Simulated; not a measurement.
# MnH2O2 (P-3m1): energies of magnetic orders

Aim: at the geometry relaxed with parallel moments, start MnH2O2 (P-3m1) in several magnetic orders and compare their energies.

Program: an electronic-structure code. Level of theory: DFT PBE, scalar-relativistic, plane waves, PAW. These are calculated values, not measurements.

The runs add the D3(BJ) dispersion term to the functional named.

4 further runs of the same task are left out: 4 set aside as unsound or not needed.

### 1 The system as given

It takes space group P-3m1 (No. 164, trigonal). The conventional cell has a = 3.331 Å, b = 3.331 Å, c = 4.579 Å, α = 90.00°, β = 90.00°, γ = 120.00°. Mn (site symmetry -3m) has 6 O at 2.20 Å as nearest neighbours. Around H (site symmetry 3m) lie 1 O at 0.97 Å. O (site symmetry 3m) has 1 H at 0.97 Å as nearest neighbours.

As a file:

```xyz
5
Lattice="3.3307 0.0000 0.0000 -1.6654 2.8845 0.0000 0.0000 0.0000 4.5786" Properties=species:S:1:pos:R:3 pbc="T T T"
Mn    0.0000    0.0000    0.0000
H     0.0000    1.9230    2.0406
H     1.6654    0.9615    2.5381
O     0.0000    1.9230    1.0669
O     1.6654    0.9615    3.5117
```

An earlier run at PBE left this cell at 8.798 Å³/atom and 0.02 GPa (10×10×6 mesh).

### 2 Ferromagnetic, larger cell

The input, input.yaml:

```yaml
crystal:
  lattice:
    - [3.3307162636, 0.0, 0.0]
    - [-1.6653581318, 2.884484897, 0.0]
    - [0.0, 0.0, 9.1572964288]
  atoms:
    - { symbol: Mn, position: [0.0, 0.0, 0.0], spin: 5.0 }
    - { symbol: H, position: [0.3333333333, 0.6666666667, 0.2228338355] }
    - { symbol: H, position: [0.6666666667, 0.3333333333, 0.2771661645] }
    - { symbol: O, position: [0.3333333333, 0.6666666667, 0.1165082034] }
    - { symbol: O, position: [0.6666666667, 0.3333333333, 0.3834917966] }
    - { symbol: Mn, position: [0.0, 0.0, 0.5], spin: 5.0 }
    - { symbol: H, position: [0.3333333333, 0.6666666667, 0.7228338355] }
    - { symbol: H, position: [0.6666666667, 0.3333333333, 0.7771661645] }
    - { symbol: O, position: [0.3333333333, 0.6666666667, 0.6165082034] }
    - { symbol: O, position: [0.6666666667, 0.3333333333, 0.8834917966] }
basis:
  ecutwfc: 420
  ecutrho_ratio: 4
kpoints:
  mp_grid: { grid: [8, 8, 4] }
hamiltonian:
  xc: pbe
  dispersion: d3bj
scf:
  occupations: { method: gaussian, width: 0.05 }
  lower_state_search: "off"
output:
  forces: true
  stress: true
  eigenvalues: true
  populations: true
magnetization:
  spin_polarized: true
```

Launch:

```bash
$ dft run input.yaml --threads 2 --pin off --max-ram 5120MiB --backend cpu --events-out ev --progress --plain --runs-dir out
```

The log of the run:

```text
Warning: RAYON_NUM_THREADS=2 ignored (pool sized by the plan → 2); use --threads N
Engine: dft, aarch64-unknown-linux-gnu
Pseudopotentials: kind: paw
Pseudopotential: Mn, paw, valence charge 15, recommended cutoff 420 eV (normal), Mn.paw
Pseudopotential: H, paw, valence charge 1, recommended cutoff 420 eV (normal), H.paw
Pseudopotential: O, paw, valence charge 6, recommended cutoff 420 eV (normal), O.paw
Functional definition: PBE
  parameter kappa = 0.804
  parameter beta = 0.06672455060314922
  exchange = pbe_x(kappa = kappa, mu = beta*pi^2/3)
  correlation = pbe_c(beta = beta)
Crystal: 10 atoms, lattice volume = 87.978 Å³
Basis set: ecut = 420 eV, 1723 PW (Γ), exchange–correlation on 48×48×128 points (8 copies of the dense FFT grid, shifted against one another)
Bands: 44, of which v1, the nominal top of the filled ones, is band 29 counted from 1 (28 counted from 0)
Symmetry: 24 space group operations
Space group: P-3m1 (ITA 164), of the structure as read, at distance tolerance 4.4e-5 Å
Magnetic group: BNS 164.85 (UNI 1315), of the structure as read, at distance tolerance 4.4e-5 Å
k-points: 35 of 256
Non-local potential: Mn, projectors of the file, l = 0: 3, l = 1: 2, l = 2: 3, l = 3: 1
Non-local potential: H, projectors of the file, l = 0: 2, l = 1: 1
Non-local potential: O, projectors of the file, l = 0: 2, l = 1: 2, l = 2: 1
PAW form: soft (Blöchl's): semilocal exchange-correlation on the pseudo side does not see the compensation charge
PAW one-centre angular grid: Mn, 590 points (default); XC on 64 Gauss nodes
PAW one-centre angular grid: H, 110 points (default); XC on 64 Gauss nodes
PAW one-centre angular grid: O, 110 points (default); XC on 64 Gauss nodes
Initial density: superposition of atomic densities (chi_scale 0.1, normalization cell, long waves kept (reshape's long-wave potential 0.12 eV rms))
Starting moments: Σ|m| = 10 μB on 2 of 10 sites
Initial wavefunctions: pseudopotential atomic-orbital guess
Functional: x = pbe(κ = 0.804, μ = 0.2195149727645171), c = pbe(β = 0.06672455060314922)
SCF iter   1: F=—  HF=-10150.071910 eV  |F-HF|=—  |Δ(HF+E_count)|=         —  Δρ=3.99e-1 (↑1.27e-1 ↓3.99e-1)  dr2=2.45e2  dr2_m=1.98e1  M=3.284 μB ∫|m|=3.539 μB  β_m=0.30  ethr=3.10e-3  ⟨swp⟩=5.8  Hψ=11436  notcnv=0  defer=11
preconditioner: auto → Kerker (q_TF=auto, 2.545 Å⁻¹)  [metal: Δε(μ)=0.006 eV  Ē_g=13.639 eV  σ=0.050 eV  W_gap=0.07  n_scr=24 (ndim 8)  ℏωp=25.7 eV  f_vac=0.000  D(μ)=9.54/eV (n_scr^D=138)]
spin=Collinear: Kerker preconditioning applied to the charge; magnetization (m = ρ↑ − ρ↓) channel mixes plain (no charge-response kernel on spin).
SCF iter   2: F=—  HF=-10138.089036 eV  |F-HF|=—  |Δ(HF+E_count)|=    1.20e1  Δρ=8.13e-2 (↑8.13e-2 ↓6.94e-2)  dr2=1.66e1  dr2_m=9.56e-2  M=10.000 μB ∫|m|=10.000 μB  β_m=0.30  ethr=3.10e-3  ⟨swp⟩=4.1  Hψ=7654  notcnv=0  defer=489
preconditioner: auto → Resta (q_TF=auto, 2.545 Å⁻¹)  ε∞=4.0  [insulator: Δε(μ)=1.040 eV  Ē_g=14.691 eV  σ=0.050 eV  W_gap=1.00  n_scr=24 (ndim 8)  ℏωp=25.7 eV  f_vac=0.000  D(μ)=0.00/eV (n_scr^D=0)  ε∞_Penn≈4.0]
spin=Collinear: Resta preconditioning applied to the charge; magnetization (m = ρ↑ − ρ↓) channel mixes plain (no charge-response kernel on spin).
SCF iter   3: F=—  HF=-10134.343877 eV  |F-HF|=—  |Δ(HF+E_count)|=    3.75e0  Δρ=4.19e-2 (↑4.19e-2 ↓3.60e-2)  dr2=4.97e0  dr2_m=6.37e-2  M=10.000 μB ∫|m|=10.000 μB  β_m=0.30  ethr=3.10e-3  ⟨swp⟩=2.8  Hψ=6124  notcnv=0  defer=417
Mixer restart at iter 3: flushing history
spin-set hold released at iteration 3 (the charge has settled, or the pull on large starting moments outlasts its swing): the magnetisation degrees of freedom join the quasi-Newton model from the next iteration; the mixer history was flushed
SCF iter   4: F=—  HF=-10133.436727 eV  |F-HF|=—  |Δ(HF+E_count)|=   9.07e-1  Δρ=2.26e-2 (↑2.26e-2 ↓2.09e-2)  dr2=1.65e0  dr2_m=4.95e-2  M=10.000 μB ∫|m|=10.000 μB  β_m=0.44  ethr=3.10e-3  ⟨swp⟩=2.6  Hψ=5662  notcnv=0  defer=407
SCF iter   5: F=—  HF=-10133.253715 eV  |F-HF|=—  |Δ(HF+E_count)|=   1.83e-1  Δρ=1.07e-2 (↑9.71e-3 ↓1.07e-2)  dr2=3.27e-1  dr2_m=6.83e-3  M=10.000 μB ∫|m|=10.000 μB  β_m=0.63  ethr=2.84e-3  ⟨swp⟩=2.3  Hψ=4429  notcnv=0  defer=405
SCF iter   6: F=—  HF=-10133.283424 eV  |F-HF|=—  |Δ(HF+E_count)|=   2.97e-2  Δρ=1.97e-3 (↑1.97e-3 ↓1.79e-3)  dr2=1.01e-2  dr2_m=2.32e-4  M=10.000 μB ∫|m|=10.000 μB  β_m=0.79  ethr=5.64e-4  ⟨swp⟩=2.8  Hψ=4791  notcnv=0  defer=405
SCF iter   7: F=—  HF=-10133.289916 eV  |F-HF|=—  |Δ(HF+E_count)|=   6.49e-3  Δρ=1.00e-3 (↑1.00e-3 ↓6.95e-4)  dr2=1.49e-3  dr2_m=5.95e-5  M=10.000 μB ∫|m|=10.000 μB  β_m=0.73  ethr=1.74e-5  ⟨swp⟩=2.1  Hψ=5133  notcnv=0  defer=408
SCF iter   8: F=—  HF=-10133.290562 eV  |F-HF|=—  |Δ(HF+E_count)|=   6.46e-4  Δρ=4.17e-4 (↑4.17e-4 ↓2.66e-4)  dr2=3.35e-4  dr2_m=1.33e-5  M=10.000 μB ∫|m|=10.000 μB  β_m=0.86  ethr=2.57e-6  ⟨swp⟩=2.1  Hψ=5023  notcnv=0  defer=408
SCF iter   9: F=—  HF=-10133.291038 eV  |F-HF|=—  |Δ(HF+E_count)|=   4.76e-4  Δρ=9.99e-5 (↑9.99e-5 ↓7.46e-5)  dr2=2.21e-5  dr2_m=8.58e-7  M=10.000 μB ∫|m|=10.000 μB  β_m=0.90  ethr=5.77e-7  ⟨swp⟩=2.1  Hψ=4076  notcnv=0  defer=408
SCF iter  10: F=—  HF=-10133.291030 eV  |F-HF|=—  |Δ(HF+E_count)|=   8.18e-6  Δρ=3.37e-5 (↑3.37e-5 ↓1.73e-5)  dr2=1.79e-6  dr2_m=1.05e-7  M=10.000 μB ∫|m|=10.000 μB  β_m=0.95  ethr=3.82e-8  ⟨swp⟩=2.0  Hψ=4395  notcnv=0  defer=408
SCF iter  11: F=—  HF=-10133.291033 eV  |F-HF|=—  |Δ(HF+E_count)|=   3.00e-6  Δρ=5.14e-6 (↑5.14e-6 ↓4.57e-6)  dr2=1.00e-7  dr2_m=1.10e-9  M=10.000 μB ∫|m|=10.000 μB  β_m=0.98  ethr=1.72e-10  ⟨swp⟩=10.2  Hψ=18667  notcnv=0
SCF iter  12: F=-10133.291033 eV  HF=-10133.291033 eV  |F-HF|=2.35e-9  |Δ(HF+E_count)|=   2.24e-7  Δρ=9.74e-7 (↑9.74e-7 ↓8.01e-7)  dr2=2.52e-9  dr2_m=1.06e-10  M=10.000 μB ∫|m|=10.000 μB  ethr=1.72e-10  ⟨swp⟩=5.1  Hψ=10924  notcnv=0
SCF 1 converged in 12 iterations: F = -10133.291033 eV  dr2 = 2.52e-9
SCF converged after 12 iterations
Magnetization: 10.0000 μB (34.0000 up, 24.0000 down)
Absolute magnetization: 10.0000 μB (∫|ρ↑−ρ↓|, with the PAW one-centre terms)
Spin contamination: 0.0086 ħ² per cell (⟨S²⟩ above its minimum at these occupations)
Per-site moments (μB) at R_I (Å): [(4.199944391833468, 0.907140511611239), (0.004378629077225856, 0.40163282408668344), (0.004378629077225862, 0.40163282408668355), (0.04601156504781155, 0.40163282408668344), (0.04601156504781151, 0.40163282408668355), (4.199944391833468, 0.907140511611239), (0.004378629077225896, 0.4016328240866837), (0.004378629077225911, 0.4016328240866837), (0.04601156504781158, 0.4016328240866837), (0.04601156504781157, 0.4016328240866837)]
Free energy (F): -10133.291033 eV
Harris-Foulkes:  -10133.291033 eV  (|F-HF|=2.35e-9)
Internal energy: -10133.291033 eV  (E = F + TS)
E sigma→0 (E₀):  -10133.291033 eV
Fermi energy:    7.983679 eV
--- Per-component energies (eV) ---
  E_band       = -757.888182
  E_kinetic    = 1354.619509
  E_local      = -6763.642138  (includes V_loc(G=0)·N_el)
  E_nonlocal   = 711.056827
  E_hartree    = 2707.148063
  E_xc         = -550.618207
  E_vxc        = -703.415761  (∫ρ·V_xc dr)
  E_paw        = -3253.506389  (= ΣΔE_a)
  E_vpaw       = -770.805740  (= ΣTr[D̂ρ^β])
  E_aug_tail   = 0.004791  (compensation charges beyond the density's cutoff)
  E_ewald      = -4336.995784
  E_disp       = -1.357706  (pairwise vdW)
  E_smearing   = -0.000000  (= −TS)
  E_closure    = -0.000000  (closes the sum)
  Σ components = -10133.291033   (vs F -10133.291033, Δ=0.00e0)
--- Forces (eV/Å), atoms counted from 1 ---
  atom   1  Mn    -0.00000000     0.00000000     0.00000000
  atom   2  H     -0.00000000     0.00000000    -0.00217564
  atom   3  H      0.00000000    -0.00000000     0.00217564
  atom   4  O      0.00000000     0.00000000     0.00202162
  atom   5  O     -0.00000000    -0.00000000    -0.00202162
  atom   6  Mn    -0.00000000    -0.00000000     0.00000000
  atom   7  H      0.00000000     0.00000000    -0.00217564
  atom   8  H      0.00000000    -0.00000000     0.00217564
  atom   9  O      0.00000000     0.00000000     0.00202162
  atom  10  O     -0.00000000    -0.00000000    -0.00202162
  max |Σ_I F_I| component: 4.34e-19 eV/Å
--- Stress (GPa, compression-positive) ---
        0.023526       0.000000       0.000000
       -0.000000       0.023526      -0.000000
        0.000000      -0.000000       0.010778
  P = ⅓ Tr σ = 0.0193 GPa (0.193 kbar)
--- Band table (eV; the first three rows and the last of 70) ---
  k-point 0 ↑: bands = ["-73.4913", "-73.4913", "-42.2996", "-42.2994", "-42.2299", "-42.2299", "-42.2298", "-42.2298", "-13.5502", "-13.1101", "-12.8620", "-12.3407", "-2.1013", "-1.1107", "-0.1984", "1.1907", "2.2186", "2.2186", "2.3297", "2.3297", "4.0711", "4.0711", "4.2944", "4.2944", "5.3934", "5.3934", "5.4152", "5.4152", "5.4460", "5.4997", "7.5199", "7.5199", "7.6901", "7.6901", "8.2743", "10.3489", "11.7461", "12.1120", "16.7295", "16.7310", "17.1094", "20.0587", "20.0587", "20.0735"]
[... 3 lines left out ...]
--- Löwdin populations: 10 sites ---
  site symbol       q [e]    m [muB]
     0     Mn     13.7271     4.6833
     1      H      0.6440     0.0091
     2      H      0.6440     0.0091
     3      O      6.8958     0.1366
     4      O      6.8958     0.1366
     5     Mn     13.7271     4.6833
     6      H      0.6440     0.0091
     7      H      0.6440     0.0091
     8      O      6.8958     0.1366
     9      O      6.8958     0.1366
  spilling = 0.006663 (of n_electrons = 58.000000)
```

It took 23 s on 2 threads of Arm Neoverse N1, shared host; peak memory 0.49 GiB.

This gives: volume 8.798 Å³/atom, pressure 0.02 GPa, gap on the mesh 0.58 eV, moments in the atoms' spheres Mn 4.20 μB.

### 3 Antiferromagnetic, propagation vector (0, 0, 1/2)

Changes to input.yaml since step 2:

```diff
@@ -11,3 +11,3 @@
     - { symbol: O, position: [0.6666666667, 0.3333333333, 0.3834917966] }
-    - { symbol: Mn, position: [0.0, 0.0, 0.5], spin: 5.0 }
+    - { symbol: Mn, position: [0.0, 0.0, 0.5], spin: -5.0 }
     - { symbol: H, position: [0.3333333333, 0.6666666667, 0.7228338355] }
```

Launch:

```bash
$ dft run input.yaml --threads 2 --pin off --max-ram 5120MiB --backend cpu --events-out ev --progress --plain --runs-dir out
```

The log of the run:

```text
Warning: RAYON_NUM_THREADS=2 ignored (pool sized by the plan → 2); use --threads N
[... 10 set-up lines as earlier in the session ...]
Crystal: 10 atoms, lattice volume = 87.978 Å³
Basis set: ecut = 420 eV, 1723 PW (Γ), exchange–correlation on 48×48×128 points (8 copies of the dense FFT grid, shifted against one another)
Bands: 44, of which v1, the nominal top of the filled ones, is band 29 counted from 1 (28 counted from 0)
Symmetry: 12 space group operations
[... 1 set-up line as earlier in the session ...]
Magnetic group: BNS 164.90 (UNI 1320), of the structure as read, at distance tolerance 4.4e-5 Å
k-points: 35 of 256
[... 8 set-up lines as earlier in the session ...]
Starting moments: Σ|m| = 10 μB on 2 of 10 sites
Starting magnetic order: antiferromagnet; a translation exchanges its spin sublattices: spin-degenerate at every k-point
[... 2 set-up lines as earlier in the session ...]
SCF iter   1: F=—  HF=-10150.101769 eV  |F-HF|=—  |Δ(HF+E_count)|=         —  Δρ=2.95e-1 (↑2.95e-1 ↓2.95e-1)  dr2=2.44e2  dr2_m=1.95e1  M=0.000 μB ∫|m|=3.550 μB  β_m=0.30  ethr=3.10e-3  ⟨swp⟩=5.7  Hψ=5906  notcnv=0  defer=14
preconditioner: auto → Kerker (q_TF=auto, 2.545 Å⁻¹)  [metal: Δε(μ)=0.007 eV  Ē_g=13.644 eV  σ=0.050 eV  W_gap=0.08  n_scr=24 (ndim 8)  ℏωp=25.7 eV  f_vac=0.000  D(μ)=7.80/eV (n_scr^D=82)]
spin=Collinear: Kerker preconditioning applied to the charge; magnetization (m = ρ↑ − ρ↓) channel mixes plain (no charge-response kernel on spin).
SCF iter   2: F=—  HF=-10138.059798 eV  |F-HF|=—  |Δ(HF+E_count)|=    1.20e1  Δρ=7.51e-2 (↑7.51e-2 ↓7.51e-2)  dr2=1.64e1  dr2_m=8.86e-2  M=0.000 μB ∫|m|=9.952 μB  β_m=0.30  ethr=3.10e-3  ⟨swp⟩=4.0  Hψ=3760  notcnv=0  defer=269
preconditioner: auto → Resta (q_TF=auto, 2.545 Å⁻¹)  ε∞=4.1  [insulator: Δε(μ)=1.346 eV  Ē_g=14.678 eV  σ=0.050 eV  W_gap=1.00  n_scr=24 (ndim 8)  ℏωp=25.7 eV  f_vac=0.000  D(μ)=0.00/eV (n_scr^D=0)  ε∞_Penn≈4.1]
spin=Collinear: Resta preconditioning applied to the charge; magnetization (m = ρ↑ − ρ↓) channel mixes plain (no charge-response kernel on spin).
SCF iter   3: F=—  HF=-10134.347569 eV  |F-HF|=—  |Δ(HF+E_count)|=    3.71e0  Δρ=3.87e-2 (↑3.87e-2 ↓3.87e-2)  dr2=4.93e0  dr2_m=5.81e-2  M=0.000 μB ∫|m|=9.945 μB  β_m=0.30  ethr=3.10e-3  ⟨swp⟩=3.1  Hψ=2966  notcnv=0  defer=285
Mixer restart at iter 3: flushing history
spin-set hold released at iteration 3 (the charge has settled, or the pull on large starting moments outlasts its swing): the magnetisation degrees of freedom join the quasi-Newton model from the next iteration; the mixer history was flushed
SCF iter   4: F=—  HF=-10133.448639 eV  |F-HF|=—  |Δ(HF+E_count)|=   8.99e-1  Δρ=2.15e-2 (↑2.15e-2 ↓2.15e-2)  dr2=1.65e0  dr2_m=4.44e-2  M=0.000 μB ∫|m|=9.938 μB  β_m=0.44  ethr=3.10e-3  ⟨swp⟩=2.8  Hψ=2792  notcnv=0  defer=290
SCF iter   5: F=—  HF=-10133.260651 eV  |F-HF|=—  |Δ(HF+E_count)|=   1.88e-1  Δρ=1.00e-2 (↑1.00e-2 ↓1.00e-2)  dr2=3.21e-1  dr2_m=5.72e-3  M=0.000 μB ∫|m|=9.927 μB  β_m=0.63  ethr=2.85e-3  ⟨swp⟩=2.4  Hψ=2099  notcnv=0  defer=290
SCF iter   6: F=—  HF=-10133.290348 eV  |F-HF|=—  |Δ(HF+E_count)|=   2.97e-2  Δρ=1.90e-3 (↑1.90e-3 ↓1.90e-3)  dr2=1.02e-2  dr2_m=2.38e-4  M=0.000 μB ∫|m|=9.922 μB  β_m=0.79  ethr=5.54e-4  ⟨swp⟩=2.8  Hψ=2416  notcnv=0  defer=290
SCF iter   7: F=—  HF=-10133.296936 eV  |F-HF|=—  |Δ(HF+E_count)|=   6.59e-3  Δρ=8.29e-4 (↑8.29e-4 ↓8.29e-4)  dr2=1.36e-3  dr2_m=6.13e-5  M=0.000 μB ∫|m|=9.922 μB  β_m=0.73  ethr=1.76e-5  ⟨swp⟩=2.1  Hψ=2517  notcnv=0  defer=286
SCF iter   8: F=—  HF=-10133.297604 eV  |F-HF|=—  |Δ(HF+E_count)|=   6.68e-4  Δρ=3.57e-4 (↑3.57e-4 ↓3.57e-4)  dr2=3.40e-4  dr2_m=1.34e-5  M=0.000 μB ∫|m|=9.923 μB  β_m=0.87  ethr=2.34e-6  ⟨swp⟩=2.0  Hψ=2472  notcnv=0  defer=286
SCF iter   9: F=—  HF=-10133.298069 eV  |F-HF|=—  |Δ(HF+E_count)|=   4.65e-4  Δρ=7.80e-5 (↑7.80e-5 ↓7.80e-5)  dr2=2.24e-5  dr2_m=5.62e-7  M=0.000 μB ∫|m|=9.923 μB  β_m=0.93  ethr=5.86e-7  ⟨swp⟩=2.0  Hψ=1880  notcnv=0  defer=286
SCF iter  10: F=—  HF=-10133.298064 eV  |F-HF|=—  |Δ(HF+E_count)|=   4.92e-6  Δρ=2.42e-5 (↑2.42e-5 ↓2.42e-5)  dr2=1.67e-6  dr2_m=7.37e-8  M=0.000 μB ∫|m|=9.923 μB  β_m=0.97  ethr=3.86e-8  ⟨swp⟩=2.3  Hψ=1993  notcnv=0  defer=286
iter 11 met the thresholds in force, and the SCF goes on: an eigenvalue changes by 0.08 meV, over its tolerance of 0.06 meV (output.eigenvalues, Limitations)
SCF iter  11: F=-10133.298067 eV  HF=-10133.298067 eV  |F-HF|=1.70e-7  |Δ(HF+E_count)|=   2.64e-6  Δρ=4.41e-6 (↑4.41e-6 ↓4.41e-6)  dr2=9.23e-8  dr2_m=1.14e-10  M=0.000 μB ∫|m|=9.923 μB  β_m=0.98  ethr=1.72e-10  ⟨swp⟩=10.7  Hψ=9672  notcnv=0
iter 12 met the thresholds in force, and the SCF goes on: an eigenvalue changes by 0.12 meV, over its tolerance of 0.06 meV (output.eigenvalues, Limitations)
SCF iter  12: F=-10133.298067 eV  HF=-10133.298067 eV  |F-HF|=4.35e-10  |Δ(HF+E_count)|=   1.99e-7  Δρ=1.52e-6 (↑1.52e-6 ↓1.52e-6)  dr2=4.74e-9  dr2_m=4.09e-10  M=0.000 μB ∫|m|=9.923 μB  β_m=1.00  ethr=1.59e-10  ⟨swp⟩=3.3  Hψ=5393  notcnv=0
Mixer restart at iter 12: flushing history
SCF iter  13: F=-10133.298067 eV  HF=-10133.298067 eV  |F-HF|=1.39e-8  |Δ(HF+E_count)|=   6.33e-9  Δρ=2.24e-6 (↑2.24e-6 ↓2.24e-6)  dr2=1.30e-8  dr2_m=6.44e-10  M=0.000 μB ∫|m|=9.923 μB  ethr=8.18e-12  ⟨swp⟩=2.1  Hψ=4499  notcnv=0
SCF 1 converged in 13 iterations: F = -10133.298067 eV  dr2 = 1.30e-8
SCF converged after 13 iterations
an eigenvalue changed by more than its tolerance at an iteration that met the thresholds in force, so the SCF went on 2 times, its first undamped step at iteration 12: the last check found none over its tolerance
Magnetization: 0.0000 μB (29.0000 up, 29.0000 down)
Absolute magnetization: 9.9234 μB (∫|ρ↑−ρ↓|, with the PAW one-centre terms)
Spin contamination: 5.0015 ħ² per cell (⟨S²⟩ above its minimum at these occupations)
Per-site moments (μB) at R_I (Å): [(4.19733482825083, 0.907140511611239), (0.004190610193597702, 0.40163282408668344), (-0.004190610193597779, 0.40163282408668355), (0.042500904619943755, 0.40163282408668344), (-0.04250090461994385, 0.40163282408668355), (-4.19733482825083, 0.907140511611239), (-0.004190610193597732, 0.4016328240866837), (0.004190610193597766, 0.4016328240866837), (-0.042500904619943866, 0.4016328240866837), (0.0425009046199439, 0.4016328240866837)]
Free energy (F): -10133.298067 eV
Harris-Foulkes:  -10133.298067 eV  (|F-HF|=1.39e-8)
Internal energy: -10133.298067 eV  (E = F + TS)
E sigma→0 (E₀):  -10133.298067 eV
Fermi energy:    8.068899 eV
--- Per-component energies (eV) ---
  E_band       = -757.994480
  E_kinetic    = 1354.596198
  E_local      = -6763.486553  (includes V_loc(G=0)·N_el)
  E_nonlocal   = 711.004938
  E_hartree    = 2707.028216
  E_xc         = -550.616378
  E_vxc        = -703.411160  (∫ρ·V_xc dr)
  E_paw        = -3253.475789  (= ΣΔE_a)
  E_vpaw       = -770.768799  (= ΣTr[D̂ρ^β])
  E_aug_tail   = 0.004790  (compensation charges beyond the density's cutoff)
  E_ewald      = -4336.995784
  E_disp       = -1.357706  (pairwise vdW)
  E_smearing   = -0.000000  (= −TS)
  E_closure    = -0.000000  (closes the sum)
  Σ components = -10133.298067   (vs F -10133.298067, Δ=0.00e0)
--- Forces (eV/Å), atoms counted from 1 ---
  atom   1  Mn    -0.00000000     0.00000000     0.00000000
  atom   2  H      0.00000000     0.00000000     0.00356312
  atom   3  H     -0.00000000    -0.00000000    -0.00356312
  atom   4  O     -0.00000000     0.00000000    -0.00754324
  atom   5  O      0.00000000    -0.00000000     0.00754324
  atom   6  Mn    -0.00000000     0.00000000     0.00000000
  atom   7  H      0.00000000     0.00000000     0.00356312
  atom   8  H      0.00000000    -0.00000000    -0.00356312
  atom   9  O     -0.00000000     0.00000000    -0.00754324
  atom  10  O     -0.00000000    -0.00000000     0.00754324
  max |Σ_I F_I| component: 5.78e-18 eV/Å
--- Stress (GPa, compression-positive) ---
       -0.043416      -0.000000       0.000000
        0.000000      -0.043416      -0.000000
        0.000000      -0.000000      -0.033768
  P = ⅓ Tr σ = -0.0402 GPa (-0.402 kbar)
--- Band table (eV; the first three rows and the last of 70) ---
  k-point 0 ↑: bands = ["-73.4923", "-68.5119", "-42.3009", "-42.2306", "-42.2306", "-37.4334", "-37.3394", "-37.3394", "-13.4688", "-13.0355", "-12.7516", "-12.2464", "-1.9689", "-0.9103", "-0.1381", "1.2580", "2.2716", "2.2716", "3.2372", "3.2372", "4.1355", "4.1355", "4.4407", "4.4407", "5.4035", "5.4035", "5.4720", "7.6052", "7.6052", "8.5255", "9.6761", "9.7222", "9.7222", "10.5522", "11.2075", "11.2075", "12.3514", "12.4321", "17.0559", "17.0622", "17.5220", "20.0740", "20.0740", "21.1044"]
[... 3 lines left out ...]
--- Löwdin populations: 10 sites ---
  site symbol       q [e]    m [muB]
     0     Mn     13.7276     4.6792
     1      H      0.6441     0.0034
     2      H      0.6441    -0.0034
     3      O      6.8955     0.1292
     4      O      6.8955    -0.1292
     5     Mn     13.7276    -4.6792
     6      H      0.6441    -0.0034
     7      H      0.6441     0.0034
     8      O      6.8955    -0.1292
     9      O      6.8955     0.1292
  spilling = 0.006662 (of n_electrons = 58.000000)
```

Wall time 17 s (2 threads of Arm Neoverse N1, shared host); peak memory 0.49 GiB.

Result: volume 8.798 Å³/atom, pressure -0.04 GPa, gap on the mesh 0.92 eV, moments in the atoms' spheres Mn 4.20, -4.20 μB.

In this order, neighbours among magnetic atoms: 6 of 6 parallel, 0 of 2 parallel (shell by shell, nearest first).

[end of part 1 of 4]
